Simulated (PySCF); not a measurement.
# HBr (hydrogen bromide) at BHLYP/cc-pVTZ

What is the vertical ionisation energy of HBr (hydrogen bromide) at BHLYP/cc-pVTZ? 

Program for the calculation: PySCF 2.14.0.

4 further runs of the same task are left out: 4 set aside as unsound or not needed. Runs told in other sessions of the task aren't counted.

## 1. The molecule

HBr has 2 atoms, charge 0, and is taken as a singlet. SMILES: `Br`. The coordinates come from a GFN2-xTB relaxation.

Bond lengths: Br1–H2 1.401 Å.

## 2. A single-point energy at BHLYP/cc-pVTZ

The input, input.py:

```python
# Br
from pyscf import gto, dft

mol = gto.M(
    atom='''
Br  -0.594900   0.214950  -0.300840
H    0.594900  -0.214950   0.300840
''',
    verbose=4,
    basis='cc-pvtz',
    max_memory=1860,
)

myscf = dft.RKS(mol, xc='bhandhlyp')
myscf.grids.level = 5
myscf.conv_tol = 1e-10
myscf.kernel()
if not myscf.converged:
    myscf = myscf.newton().run(myscf.mo_coeff, myscf.mo_occ)

energy = myscf.e_tot
print('Final energy', energy)
```

Launch:

```sh
OMP_NUM_THREADS=1 python input.py
```

What it wrote:

```text
PySCF version 2.14.0

[INPUT] num. atoms = 2
[INPUT] num. electrons = 36
[INPUT] charge = 0
[INPUT] spin (= nelec alpha-beta = 2S) = 0
[INPUT] symmetry False subgroup None
[INPUT] Mole.unit = angstrom
[INPUT] Symbol           X                Y                Z      unit          X                Y                Z       unit  Magmom
[INPUT]  1 Br    -0.594900000000   0.214950000000  -0.300840000000 AA   -1.124198071504   0.406196630475  -0.568505207314 Bohr   0.0
[INPUT]  2 H      0.594900000000  -0.214950000000   0.300840000000 AA    1.124198071504  -0.406196630475   0.568505207314 Bohr   0.0

nuclear repulsion = 13.2211464727622
number of shells = 16
number of NR pGTOs = 127
number of NR cGTOs = 57
basis = cc-pvtz
ecp = {}

******** <class 'pyscf.dft.rks.RKS'> ********
method = RKS
initial guess = minao
damping factor = 0
level_shift factor = 0
DIIS = <class 'pyscf.scf.diis.CDIIS'>
diis_start_cycle = 1
diis_space = 8
diis_damp = 0
SCF conv_tol = 1e-10
SCF conv_tol_grad = None
SCF max_cycles = 50
direct_scf = True
direct_scf_tol = 1e-13
XC library pyscf.dft.libxc version 7.0.0
    S. Lehtola, C. Steigemann, M. J.T. Oliveira, and M. A.L. Marques.,  SoftwareX 7, 1–5 (2018)
XC functionals = bhandhlyp
    Defined through Gaussian implementation.
radial grids:
    Treutler-Ahlrichs [JCP 102, 346 (1995); DOI:10.1063/1.469408] (M4) radial grids

becke partition: Becke, JCP 88, 2547 (1988); DOI:10.1063/1.454033
pruning grids: <function nwchem_prune>
grids dens level: 5
symmetrized grids: False
atomic radii adjust function: <function treutler_atomic_radii_adjust>
small_rho_cutoff = 0
Set gradient conv threshold to 1e-05
Initial guess from minao.
tot grids = 68280
init E= -2573.71298406336
  HOMO = -0.363012954703777  LUMO = 0.00166698330070414  gap/eV = 9.92345
cycle= 1 E= -2574.78543601732  delta_E= -1.07  |g|= 0.179  |ddm|= 1.03
  HOMO = -0.356091710193224  LUMO = 0.0158785149190814  gap/eV = 10.12183
cycle= 2 E= -2574.79242203682  delta_E= -0.00699  |g|= 0.0973  |ddm|= 0.237
  HOMO = -0.365874125090759  LUMO = 0.0263632952938195  gap/eV = 10.67332
cycle= 3 E= -2574.79525320051  delta_E= -0.00283  |g|= 0.0191  |ddm|= 0.0815
  HOMO = -0.36493705394485  LUMO = 0.0270997853820987  gap/eV = 10.66787
cycle= 4 E= -2574.795325683  delta_E= -7.25e-05  |g|= 0.0037  |ddm|= 0.0136
  HOMO = -0.365398217915274  LUMO = 0.0274816770119743  gap/eV = 10.69081
cycle= 5 E= -2574.79532900904  delta_E= -3.33e-06  |g|= 0.000906  |ddm|= 0.00321
  HOMO = -0.365164914739827  LUMO = 0.0275523635254222  gap/eV = 10.68638
cycle= 6 E= -2574.79532920711  delta_E= -1.98e-07  |g|= 0.000186  |ddm|= 0.000888
  HOMO = -0.365221963967901  LUMO = 0.0275192883972899  gap/eV = 10.68703
cycle= 7 E= -2574.79532921518  delta_E= -8.08e-09  |g|= 1.48e-05  |ddm|= 0.000167
  HOMO = -0.36521777418285  LUMO = 0.0275223779567373  gap/eV = 10.68700
cycle= 8 E= -2574.79532921529  delta_E= -1.03e-10  |g|= 1e-06  |ddm|= 2.05e-05
  HOMO = -0.365218038646981  LUMO = 0.0275222952847196  gap/eV = 10.68701
cycle= 9 E= -2574.79532921528  delta_E= 3.64e-12  |g|= 6.55e-08  |ddm|= 1.88e-06
  HOMO = -0.365218020903377  LUMO = 0.0275223006852636  gap/eV = 10.68701
Extra cycle  E= -2574.79532921528  delta_E= 7.28e-12  |g|= 3.33e-08  |ddm|= 8.55e-08
converged SCF energy = -2574.79532921528
Final energy -2574.7953292152765
```

It took 1.6 s on 1 thread of AMD EPYC 9R45 (Zen 5), shared host; peak memory 0.27 GiB.

## 3. The doublet cation, same level

The input, calc.py:

```python
from pyscf import gto, dft

molecule = gto.M(
    atom='''
Br    -0.594900     0.214950    -0.300840
H      0.594900    -0.214950     0.300840
''',
    charge=1,
    verbose=3,
    spin=1,
    basis='cc-pvtz',
    max_memory=1860,
)

calc0 = dft.UKS(molecule, xc='bhandhlyp')
calc0.conv_tol = 1e-10
calc0.grids.level = 5
calc0.kernel()
if not calc0.converged:
    calc0 = calc0.newton().run(calc0.mo_coeff, calc0.mo_occ)

etot = calc0.e_tot
print('E(%s) = %.9f' % ('BHLYP', etot))
```

Launch:

```sh
OMP_NUM_THREADS=1 python calc.py
```

What it wrote:

```text
converged SCF energy = -2574.3668794898  <S^2> = 0.75406142  2S+1 = 2.0040573
E(BHLYP) = -2574.366879490
```

Wall time 2.5 s (1 thread of AMD EPYC 9R45 (Zen 5), shared host); peak memory 0.28 GiB.

## 4. Outcome

At BHLYP/cc-pVTZ:

| quantity | value |
| --- | --- |
| singlet HBr: total energy | -2574.79533 Eh |
| singlet HBr: dipole moment | 0.96 D |
| singlet HBr: HOMO energy | -9.94 eV |
| singlet HBr: LUMO energy | 0.75 eV |
| singlet HBr: HOMO–LUMO gap | 10.69 eV |
| doublet cation: total energy | -2574.36688 Eh |
| doublet cation: HOMO energy (highest over α and β) | -18.90 eV |
| doublet cation: LUMO energy (lowest over α and β) | -13.45 eV |
| doublet cation: ⟨S²⟩ | 0.754 |
| vertical ionisation energy (to the doublet cation) | 11.659 eV |

The vertical ionisation energy comes to 11.66 eV (1125 kJ/mol). The negative HOMO energy of the first species, 9.94 eV, lies 1.72 eV below that difference.
